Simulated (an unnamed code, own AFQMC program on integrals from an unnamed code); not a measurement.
# TiN+ (singlet): AFQMC on the coupled-cluster ladder, def2-TZVP

Aim: compute TiN+ (singlet) with auxiliary-field quantum Monte Carlo on the same integrals as coupled cluster, and set the energies side by side.

Program: unnamed code, Gaussian basis, and an in-house AFQMC program on its integrals; all values are calculated. Level of theory: def2-TZVP, frozen cores. These are calculated values, not measurements.

The runs, in order: PBE (unrestricted); r2SCAN (unrestricted); CCSD(T) on RHF; PBE0 (unrestricted); B3LYP (unrestricted); CCSDT(Q) on RHF; wB97M-V (unrestricted); B2PLYP (unrestricted); Phaseless AFQMC, CISD trial on RHF; Phaseless AFQMC, single-determinant trial on RHF; UHF; CCSD(T) on UHF; CCSDT(Q) on UHF; Phaseless AFQMC, CISD trial on UHF.

3 further runs of the same task are left out: 3 that didn't finish.

## 1. The geometry

The geometry is a PBE0/def2-TZVP stationary point (not a proven minimum).

2 atoms, charge 1, spin multiplicity 1.

Atoms are counted from 1 here; the program's logs count them from 0.

Bond lengths: Ti1–N2 1.506 Å.

## 2. PBE (unrestricted)

in.yaml

```yaml
crystal:
  periodic: [false, false, false]
  atoms:
    - {symbol: Ti, position_ang: [0.000000, 0.000000, 0.000000]}
    - {symbol: N, position_ang: [0.000000, 0.000000, 1.505800]}
basis:
  gaussian: {orbitals: def2-TZVP}
total_charge: 1
magnetization: {spin_polarized: true, initial_magnetization: 0}
hamiltonian: {xc: {name: PBE}}
output: {orbitals: {seedname: orbitals}}
```

The run is started by

```
$ dft run in.yaml --threads 1 --pin off --events-out ev --progress --plain --max-ram 8192MiB --backend cpu
```

Output:

```text
Functional definition: PBE
  name "PBE"
  cite "Perdew, Burke & Ernzerhof, Phys. Rev. Lett. 77, 3865 (1996) doi:10.1103/PhysRevLett.77.3865"
  parent pbe
  parameter kappa = 0.804
  parameter beta = 0.06672455060314922
  exchange = pbe_x(kappa = kappa, mu = beta*pi^2/3)
  correlation = pbe_c(beta = beta)
568 factors; their error is unknown
mean field evaluation 1: about -24545.3212 eV, gradient 1.1e2 eV
mean field evaluation 2: about -24218.7939 eV, gradient 2.3e2 eV
mean field evaluation 4: about -24559.2781 eV, gradient 8.7e1 eV
mean field evaluation 8: about -24577.4242 eV, gradient 5.6e1 eV
mean field evaluation 16: about -24588.7264 eV, gradient 1.2e-5 eV
mean field -24588.72641189 eV, -903.6190287997 hartree, gradient 1.2e-5 eV, S^2 0.000000; 0 other end points of the search recorded, 0 dependent functions left out
reference -24588.72644880 eV, -903.6190301561 hartree; 14, 14 occupied and 62, 62 virtual orbitals, 568 factors
Total energy: -24588.72644880 eV, -903.6190301561 hartree
```

Run time: 2 s. Hardware: 1 thread of AMD EPYC 7R13 (Zen 3), shared host; peak memory 0.72 GiB.

From the report: ⟨S²⟩ of the determinant 0.000 (pure singlet: 0.00).

## 3. r2SCAN (unrestricted)

in.yaml, as its differences from that of step 2:

```diff
@@ -9,3 +9,2 @@
 magnetization: {spin_polarized: true, initial_magnetization: 0}
-hamiltonian: {xc: {name: PBE}}
-output: {orbitals: {seedname: orbitals}}
+hamiltonian: {xc: {name: r2SCAN}}
```

The command is unchanged.

Output:

```text
Functional definition: r2SCAN
  name "r2SCAN"
  cite "Furness, Kaplan, Ning, Perdew & Sun, J. Phys. Chem. Lett. 11, 8208 (2020) doi:10.1021/acs.jpclett.0c02405"
  cite "Furness, Kaplan, Ning, Perdew & Sun, J. Phys. Chem. Lett. 11, 9248 (2020) doi:10.1021/acs.jpclett.0c03077"
  parent r2scan
  parameter k0 = 0.174
  parameter k1 = 0.065
  parameter a1 = 4.9479
  exchange = r2scan_x(k0 = k0, k1 = k1, a1 = a1)
  correlation = r2scan_c
568 factors; their error is unknown
mean field evaluation 1: about -24555.6947 eV, gradient 1.0e2 eV
mean field evaluation 2: about -24244.4699 eV, gradient 2.4e2 eV
mean field evaluation 4: about -24575.7904 eV, gradient 6.8e1 eV
mean field evaluation 8: about -24591.6673 eV, gradient 2.8e1 eV
mean field evaluation 16: about -24594.4198 eV, gradient 1.6e-3 eV
mean field -24594.41980717 eV, -903.8282572169 hartree, gradient 1.7e-5 eV, S^2 0.000000; 1 other end points of the search recorded, 0 dependent functions left out
reference -24594.41981866 eV, -903.8282576391 hartree; 14, 14 occupied and 62, 62 virtual orbitals, 568 factors
Total energy: -24594.41981866 eV, -903.8282576391 hartree
```

It took 4.1 s on 1 thread of AMD EPYC 7R13 (Zen 3), shared host; peak memory 0.72 GiB.

From the report: ⟨S²⟩ of the determinant 0.000 (pure singlet: 0.00).

## 4. CCSD(T) on RHF

in.yaml, as its differences from that of step 3:

```diff
@@ -8,3 +8,3 @@
 total_charge: 1
-magnetization: {spin_polarized: true, initial_magnetization: 0}
-hamiltonian: {xc: {name: r2SCAN}}
+magnetization: {spin_polarized: false}
+correlation: {method: ccsd_t, electrons: outside_noble_gas, hamiltonian_folder: ham}
```

The run is started by

```
$ dft run in.yaml --threads 1 --pin off --events-out ev --progress --plain --max-ram 24576MiB --backend cuda --devices 0, --max-vram 18GiB
```

Output, cut to the lines that bear on the results:

```text
Functional definition: HF
  name "HF"
  cite "Fock, Z. Phys. 61, 126 (1930) doi:10.1007/BF01340294"
  parent pbe
[...]
601 factors; integrals over basis functions are off by at most 7.9e-4 eV
[...]
mean field -24558.87755288 eV, -902.5221034631 hartree, gradient 2.7e-6 eV, S^2 0.000000; 2 other end points of the search recorded, 0 dependent functions left out; unrestricted orbitals would lower it
10 core orbitals not correlated: weight in the atoms' cores, before any rotation towards them, 0.980 or more for the frozen orbitals, at most 0.015 for the correlated occupied ones
reference -24558.87755288 eV, -902.5221034631 hartree; 4, 4 occupied and 62, 62 virtual orbitals, 601 factors
second order -10.14860865 eV of doubles, -0.00000000 eV of singles
cycle   1  -7.81237969 eV  change     2.3e0 eV  update   2.2e-1
[...]
cycle  13  -8.95785403 eV  change    2.9e-7 eV  update   1.5e-6
perturbative correction -0.73299725 eV, -0.0269371523 hartree
Total energy: -24568.56840416 eV, -902.8782356790 hartree
```

Wall time 8.5 s (1 × NVIDIA H100 80GB HBM3 with 1 thread of AMD EPYC 7R13 (Zen 3), shared host); peak host memory 0.79 GiB.

From the report: correlation -9.6909 eV; T1 0.047; largest double amplitude 0.06.

This run also writes the integrals to the folder ham.

## 5. PBE0 (unrestricted)

in.yaml, as its differences from that of step 4:

```diff
@@ -8,3 +8,4 @@
 total_charge: 1
-magnetization: {spin_polarized: false}
-correlation: {method: ccsd_t, electrons: outside_noble_gas, hamiltonian_folder: ham}
+magnetization: {spin_polarized: true, initial_magnetization: 0}
+hamiltonian: {xc: {name: PBE0}}
+output: {orbitals: {seedname: orbitals}}
```

The run is started by

```
$ dft run in.yaml --threads 1 --pin off --events-out ev --progress --plain --max-ram 8192MiB --backend cpu
```

Output:

```text
Functional definition: PBE0
  name "PBE0"
  cite "Adamo & Barone, J. Chem. Phys. 110, 6158 (1999) doi:10.1063/1.478522"
  cite "Perdew, Burke & Ernzerhof, Phys. Rev. Lett. 77, 3865 (1996) doi:10.1103/PhysRevLett.77.3865"
  parent pbe
  parameter a = 0.25
  parameter kappa = 0.804
  parameter beta = 0.06672455060314922
  exchange = (1 - a)*pbe_x(kappa = kappa, mu = beta*pi^2/3) + a*exact_x
  correlation = pbe_c(beta = beta)
621 factors; their error is unknown
mean field evaluation 1: about -24549.4260 eV, gradient 1.0e2 eV
mean field evaluation 2: about -24260.1372 eV, gradient 2.4e2 eV
mean field evaluation 4: about -24586.9213 eV, gradient 2.1e1 eV
mean field evaluation 8: about -24588.6157 eV, gradient 4.3e-1 eV
mean field evaluation 16: about -24588.7483 eV, gradient 9.5e-5 eV
mean field -24588.74828206 eV, -903.6198325135 hartree, gradient 7.5e-6 eV, S^2 0.000000; 1 other end points of the search recorded, 0 dependent functions left out
reference -24588.74830733 eV, -903.6198334420 hartree; 14, 14 occupied and 62, 62 virtual orbitals, 621 factors
Total energy: -24588.74830733 eV, -903.6198334420 hartree
```

It took 2.3 s on 1 thread of AMD EPYC 7R13 (Zen 3), shared host; peak memory 0.72 GiB.

From the report: ⟨S²⟩ of the determinant 0.000 (pure singlet: 0.00).

## 6. B3LYP (unrestricted)

in.yaml, as its differences from that of step 5:

```diff
@@ -9,3 +9,2 @@
 magnetization: {spin_polarized: true, initial_magnetization: 0}
-hamiltonian: {xc: {name: PBE0}}
-output: {orbitals: {seedname: orbitals}}
+hamiltonian: {xc: {name: B3LYP}}
```

Launched as before.

Output, cut to the lines that bear on the results:

```text
Functional definition: B3LYP
  name "B3LYP"
  cite "Stephens, Devlin, Chabalowski & Frisch, J. Phys. Chem. 98, 11623 (1994) doi:10.1021/j100096a001"
  cite "Becke, Phys. Rev. A 38, 3098 (1988) doi:10.1103/PhysRevA.38.3098"
  cite "Lee, Yang & Parr, Phys. Rev. B 37, 785 (1988) doi:10.1103/PhysRevB.37.785"
  cite "Vosko, Wilk & Nusair, Can. J. Phys. 58, 1200 (1980) doi:10.1139/p80-159"
[...]
618 factors; their error is unknown
[...]
mean field -24596.33142199 eV, -903.8985077660 hartree, gradient 1.3e-5 eV, S^2 0.000000; 1 other end points of the search recorded, 0 dependent functions left out
reference -24596.33160378 eV, -903.8985144465 hartree; 14, 14 occupied and 62, 62 virtual orbitals, 618 factors
Total energy: -24596.33160378 eV, -903.8985144465 hartree
```

Wall time 2.6 s (1 thread of AMD EPYC 7R13 (Zen 3), shared host); peak memory 0.72 GiB.

From the report: ⟨S²⟩ of the determinant 0.000 (pure singlet: 0.00).

## 7. CCSDT(Q) on RHF

in.yaml, as its differences from that of step 6:

```diff
@@ -8,3 +8,3 @@
 total_charge: 1
-magnetization: {spin_polarized: true, initial_magnetization: 0}
-hamiltonian: {xc: {name: B3LYP}}
+magnetization: {spin_polarized: false}
+correlation: {method: ccsdt_q, electrons: outside_noble_gas}
```

The run is started by

```
$ dft run in.yaml --threads 1 --pin off --events-out ev --progress --plain --max-ram 24576MiB --backend cuda --devices 0, --max-vram 18GiB
```

Output, cut to the lines that bear on the results:

```text
Functional definition: HF
  name "HF"
  cite "Fock, Z. Phys. 61, 126 (1930) doi:10.1007/BF01340294"
  parent pbe
[...]
1054 factors; integrals over basis functions are off by at most 2.3e-7 eV
[...]
mean field -24558.87756848 eV, -902.5221040367 hartree, gradient 3.5e-6 eV, S^2 0.000000; 2 other end points of the search recorded, 0 dependent functions left out; unrestricted orbitals would lower it
10 core orbitals not correlated: weight in the atoms' cores, before any rotation towards them, 0.980 or more for the frozen orbitals, at most 0.015 for the correlated occupied ones
reference -24558.87756848 eV, -902.5221040367 hartree; 4, 4 occupied and 62, 62 virtual orbitals, 1054 factors
second order -10.14861147 eV of doubles, -0.00000000 eV of singles
cycle   1  -7.81237617 eV  change     2.3e0 eV  update   2.5e-1
[...]
cycle  18  -9.66090284 eV  change   -5.4e-7 eV  update   3.8e-7
perturbative correction -0.11043990 eV, -0.0040585915 hartree
Total energy: -24568.64891122 eV, -902.8811942592 hartree
```

Wall time 11 s (1 × NVIDIA H100 80GB HBM3 with 1 thread of AMD EPYC 7R13 (Zen 3), shared host); peak host memory 0.8 GiB.

From the report: correlation -9.7713 eV; T1 0.044; largest double amplitude 0.06.

## 8. wB97M-V (unrestricted)

in.yaml, as its differences from that of step 7:

```diff
@@ -8,3 +8,4 @@
 total_charge: 1
-magnetization: {spin_polarized: false}
-correlation: {method: ccsdt_q, electrons: outside_noble_gas}
+magnetization: {spin_polarized: true, initial_magnetization: 0}
+hamiltonian: {xc: {name: wB97M-V}}
+output: {orbitals: {seedname: orbitals}}
```

The run is started by

```
$ dft run in.yaml --threads 1 --pin off --events-out ev --progress --plain --max-ram 8192MiB --backend cpu
```

Output, cut to the lines that bear on the results:

```text
Functional definition: wB97M-V
  name "wB97M-V"
  cite "Mardirossian & Head-Gordon, J. Chem. Phys. 144, 214110 (2016) doi:10.1063/1.4952647"
  cite "Becke, J. Chem. Phys. 107, 8554 (1997) doi:10.1063/1.475007"
  cite "Vydrov & Van Voorhis, J. Chem. Phys. 133, 244103 (2010) doi:10.1063/1.3521275"
  # Of w^i u^j: cxij and so on, Table III.
[...]
  gx(w, u) = 1 - cx + cx01*u + cx10*w
  gss(w, u) = css00 + css04*u^4 + css10*w + css20*w^2 + css43*w^4*u^3
  gos(w, u) = cos00 + cos10*w + (cos20 + cos21*u)*w^2 + (cos60 + cos61*u)*w^6
[...]
      + integral(e_c_pw_mod_opposite_spin*gos(b97_w_opposite, b97_u_opposite)) + vv10(b, c)
606 factors; their error is unknown
121 factors; integrals over basis functions are off by at most 2.9e-4 eV
[...]
mean field -24594.04135398 eV, -903.8143493187 hartree, gradient 4.7e-5 eV, S^2 0.000000; 0 other end points of the search recorded, 0 dependent functions left out
reference -24594.04140082 eV, -903.8143510402 hartree; 14, 14 occupied and 62, 62 virtual orbitals, 606 factors
Total energy: -24594.04140082 eV, -903.8143510402 hartree
```

It took 8 s on 1 thread of AMD EPYC 7R13 (Zen 3), shared host; peak memory 0.72 GiB.

From the report: ⟨S²⟩ of the determinant 0.000 (pure singlet: 0.00).

## 9. B2PLYP (unrestricted)

in.yaml, as its differences from that of step 8:

```diff
@@ -9,3 +9,3 @@
 magnetization: {spin_polarized: true, initial_magnetization: 0}
-hamiltonian: {xc: {name: wB97M-V}}
-output: {orbitals: {seedname: orbitals}}
+hamiltonian: {xc: {name: B2PLYP}}
+correlation: {electrons: outside_noble_gas}
```

Launched as before.

Output, cut to the lines that bear on the results:

```text
Functional definition: B2PLYP
  name "B2PLYP"
  cite "Grimme, J. Chem. Phys. 124, 034108 (2006) doi:10.1063/1.2148954"
  cite "Becke, Phys. Rev. A 38, 3098 (1988) doi:10.1103/PhysRevA.38.3098"
  cite "Lee, Yang & Parr, Phys. Rev. B 37, 785 (1988) doi:10.1103/PhysRevB.37.785"
[...]
601 factors; integrals over basis functions are off by at most 7.9e-4 eV
[...]
mean field -24584.88463404 eV, -903.4778460676 hartree, gradient 9.6e-7 eV, S^2 0.000000; 2 other end points of the search recorded, 0 dependent functions left out
10 core orbitals not correlated: weight in the atoms' cores, before any rotation towards them, 0.981 or more for the frozen orbitals, at most 0.014 for the correlated occupied ones
reference -24584.88474796 eV, -903.4778502542 hartree; 4, 4 occupied and 62, 62 virtual orbitals, 601 factors
second order -14.33718564 eV of doubles, -0.00000000 eV of singles
Total energy: -24588.75578809 eV, -903.6201083548 hartree
```

Run time: 6.5 s. Hardware: 1 thread of AMD EPYC 7R13 (Zen 3), shared host; peak memory 1.3 GiB.

From the report: ⟨S²⟩ of the determinant 0.000 (pure singlet: 0.00).

## 10. Phaseless AFQMC, CISD trial on RHF

It reads the integrals that the CCSD(T) run on this determinant wrote.

The run is started by

```
$ afqmc ham --method phaseless --trial cisd --walkers 4000 --populations 20 --least-time 60 --time-step 0.005 --steps-per-block 50 --equilibration-blocks 40 --max-blocks 4000 --target-error 0.00017 --factor-cut 1e-05 --seed 3276 --release-times 0.24,0.5,1,1.5 --release-step 0.02 --release-every 3 --taylor-order 6
```

Output:

```text
orbitals 66  electrons 4 4  factors 517 of 601
reference energy -902.52210346 Eh
CCSD correlation -0.32919507 Eh in 13 cycles, weight of the determinant in the CISD state 0.8493
energy of the start -902.851309 Eh
 block  time / (1/Eh)  mean weight  energy / Eh
     1     0.250  0.9997  -902.851120
     2     0.500  1.0002  -902.860096
     3     0.750  0.9999  -902.863823
     4     1.000  1.0002  -902.867882
     5     1.250  0.9999  -902.872412
     6     1.500  1.0000  -902.872414
     7     1.750  1.0003  -902.872817
     8     2.000  0.9997  -902.872929
     9     2.250  0.9997  -902.874124
    10     2.500  1.0000  -902.874921
    13     3.250  0.9999  -902.881793
    19     4.750  1.0001  -902.879763
    25     6.250  1.0001  -902.876850
    31     7.750  0.9997  -902.886279
    37     9.250  1.0003  -902.881558
    43    10.750  1.0005  -902.879329
    49    12.250  1.0000  -902.877578
    55    13.750  0.9994  -902.877409
    61    15.250  1.0001  -902.879595
    67    16.750  0.9998  -902.876950
    73    18.250  1.0001  -902.881407
    79    19.750  1.0002  -902.876584
    85    21.250  1.0000  -902.876646
    91    22.750  1.0004  -902.878721
    97    24.250  0.9997  -902.879764
   103    25.750  0.9994  -902.877296
   109    27.250  1.0000  -902.878719
   115    28.750  0.9998  -902.879645
   121    30.250  1.0001  -902.870836
   127    31.750  0.9999  -902.880343
   133    33.250  0.9995  -902.879670
   139    34.750  1.0003  -902.880671
   145    36.250  0.9999  -902.879582
   151    37.750  0.9998  -902.879438
   157    39.250  1.0001  -902.879459
   163    40.750  1.0001  -902.877142
   169    42.250  0.9993  -902.874663
   175    43.750  0.9997  -902.876518
   181    45.250  0.9998  -902.878647
   187    46.750  1.0000  -902.875666
   193    48.250  0.9997  -902.876758
   199    49.750  1.0007  -902.876843
   205    51.250  0.9998  -902.873075
   211    52.750  1.0001  -902.875172
   217    54.250  1.0000  -902.880937
   223    55.750  0.9998  -902.877115
   229    57.250  0.9999  -902.874903
   235    58.750  1.0001  -902.882373
   241    60.250  0.9999  -902.883715
   247    61.750  0.9998  -902.879763
   253    63.250  0.9999  -902.881232
   259    64.750  1.0000  -902.882137
error from the spread of 20 populations
released: time / (1/Eh)  energy / Eh  error  mean overlap
  0.24  -902.878897  0.000285  0.9990
  0.50  -902.879748  0.000199  0.9972
  1.00  -902.880567  0.000206  0.9928
  1.50  -902.880225  0.000295  0.9932
energy -902.878249 +/- 0.000308 Eh
```

Energy -24568.5688 ± 0.0084 eV. Caveats: constraint bias not in the error; error above the target.

## 11. Phaseless AFQMC, single-determinant trial on RHF

It reads the integrals that the CCSD(T) run on this determinant wrote.

The run is started by

```
$ afqmc ham --method phaseless --trial hf --walkers 4000 --populations 20 --least-time 40 --time-step 0.005 --steps-per-block 20 --equilibration-blocks 160 --max-blocks 4000 --target-error 0.0008500000000000001 --factor-cut 1e-05 --seed 8558 --taylor-order 6
```

Output:

```text
orbitals 66  electrons 4 4  factors 517 of 601
reference energy -902.52210346 Eh
CCSD correlation -0.32919507 Eh in 13 cycles, weight of the determinant in the CISD state 0.8493
energy of the start -902.522103 Eh
 block  time / (1/Eh)  mean weight  energy / Eh
     1     0.100  1.0014  -902.611555
     2     0.200  1.0025  -902.667982
     3     0.300  1.0023  -902.711521
     4     0.400  1.0021  -902.743132
     5     0.500  1.0016  -902.762198
     6     0.600  1.0012  -902.782263
     7     0.700  1.0009  -902.799889
     8     0.800  1.0014  -902.810982
     9     0.900  1.0013  -902.825850
    10     1.000  1.0005  -902.833967
    17     1.700  1.0000  -902.853868
    25     2.500  1.0004  -902.863803
    33     3.300  1.0001  -902.874632
    41     4.100  1.0002  -902.878015
    49     4.900  0.9994  -902.875018
    57     5.700  0.9997  -902.892556
    65     6.500  0.9999  -902.878091
    73     7.300  1.0001  -902.873437
    81     8.100  1.0001  -902.870181
    89     8.900  1.0000  -902.872324
    97     9.700  0.9999  -902.875858
   105    10.500  0.9997  -902.877273
   113    11.300  0.9997  -902.886782
   121    12.100  1.0001  -902.890355
   129    12.900  1.0000  -902.863330
   137    13.700  1.0000  -902.882499
   145    14.500  1.0001  -902.880262
   153    15.300  1.0003  -902.874867
   161    16.100  1.0005  -902.881675
   169    16.900  1.0002  -902.871363
   177    17.700  0.9996  -902.861175
   185    18.500  0.9997  -902.873433
   193    19.300  0.9999  -902.870148
   201    20.100  1.0004  -902.886690
   209    20.900  0.9995  -902.865336
   217    21.700  0.9997  -902.877046
   225    22.500  1.0000  -902.883588
   233    23.300  0.9996  -902.886357
   241    24.100  1.0000  -902.903300
   249    24.900  1.0001  -902.884885
   257    25.700  1.0003  -902.865704
   265    26.500  1.0000  -902.883778
   273    27.300  1.0005  -902.884443
   281    28.100  1.0003  -902.867675
   289    28.900  0.9997  -902.890517
   297    29.700  1.0005  -902.894023
   305    30.500  1.0004  -902.879101
   313    31.300  1.0000  -902.897235
   321    32.100  1.0000  -902.886685
error from the spread of 20 populations
energy -902.878624 +/- 0.002549 Eh
```

Energy -24568.5790 ± 0.0694 eV. Caveats: constraint bias not in the error; error above the target.

## 12. UHF

in.yaml, as its differences from that of step 9:

```diff
@@ -9,3 +9,3 @@
 magnetization: {spin_polarized: true, initial_magnetization: 0}
-hamiltonian: {xc: {name: B2PLYP}}
-correlation: {electrons: outside_noble_gas}
+hamiltonian: {xc: hf}
+output: {orbitals: {seedname: orbitals}}
```

The run is started by

```
$ dft run in.yaml --threads 1 --pin off --events-out ev --progress --plain --max-ram 24576MiB --backend cuda --devices 0, --max-vram 18GiB
```

Output, cut to the lines that bear on the results:

```text
Functional definition: HF
  name "HF"
  cite "Fock, Z. Phys. 61, 126 (1930) doi:10.1007/BF01340294"
  parent pbe
[...]
771 factors; their error is unknown
[...]
mean field -24559.04972797 eV, -902.5284307811 hartree, gradient 5.6e-6 eV, S^2 0.669113; 15 other end points of the search recorded, 0 dependent functions left out
reference -24559.04972797 eV, -902.5284307811 hartree; 14, 14 occupied and 62, 62 virtual orbitals, 771 factors
Total energy: -24559.04972797 eV, -902.5284307811 hartree
```

Wall time 19 s (1 × NVIDIA H100 80GB HBM3 with 1 thread of AMD EPYC 7R13 (Zen 3), shared host); peak host memory 1.6 GiB.

From the report: ⟨S²⟩ of the determinant 0.669 (pure singlet: 0.00). The determinant is far from a pure spin state, so its energy mixes those of several spin states (harmless only where they are near-degenerate, as at dissociation).

[end of part 1 of 2]
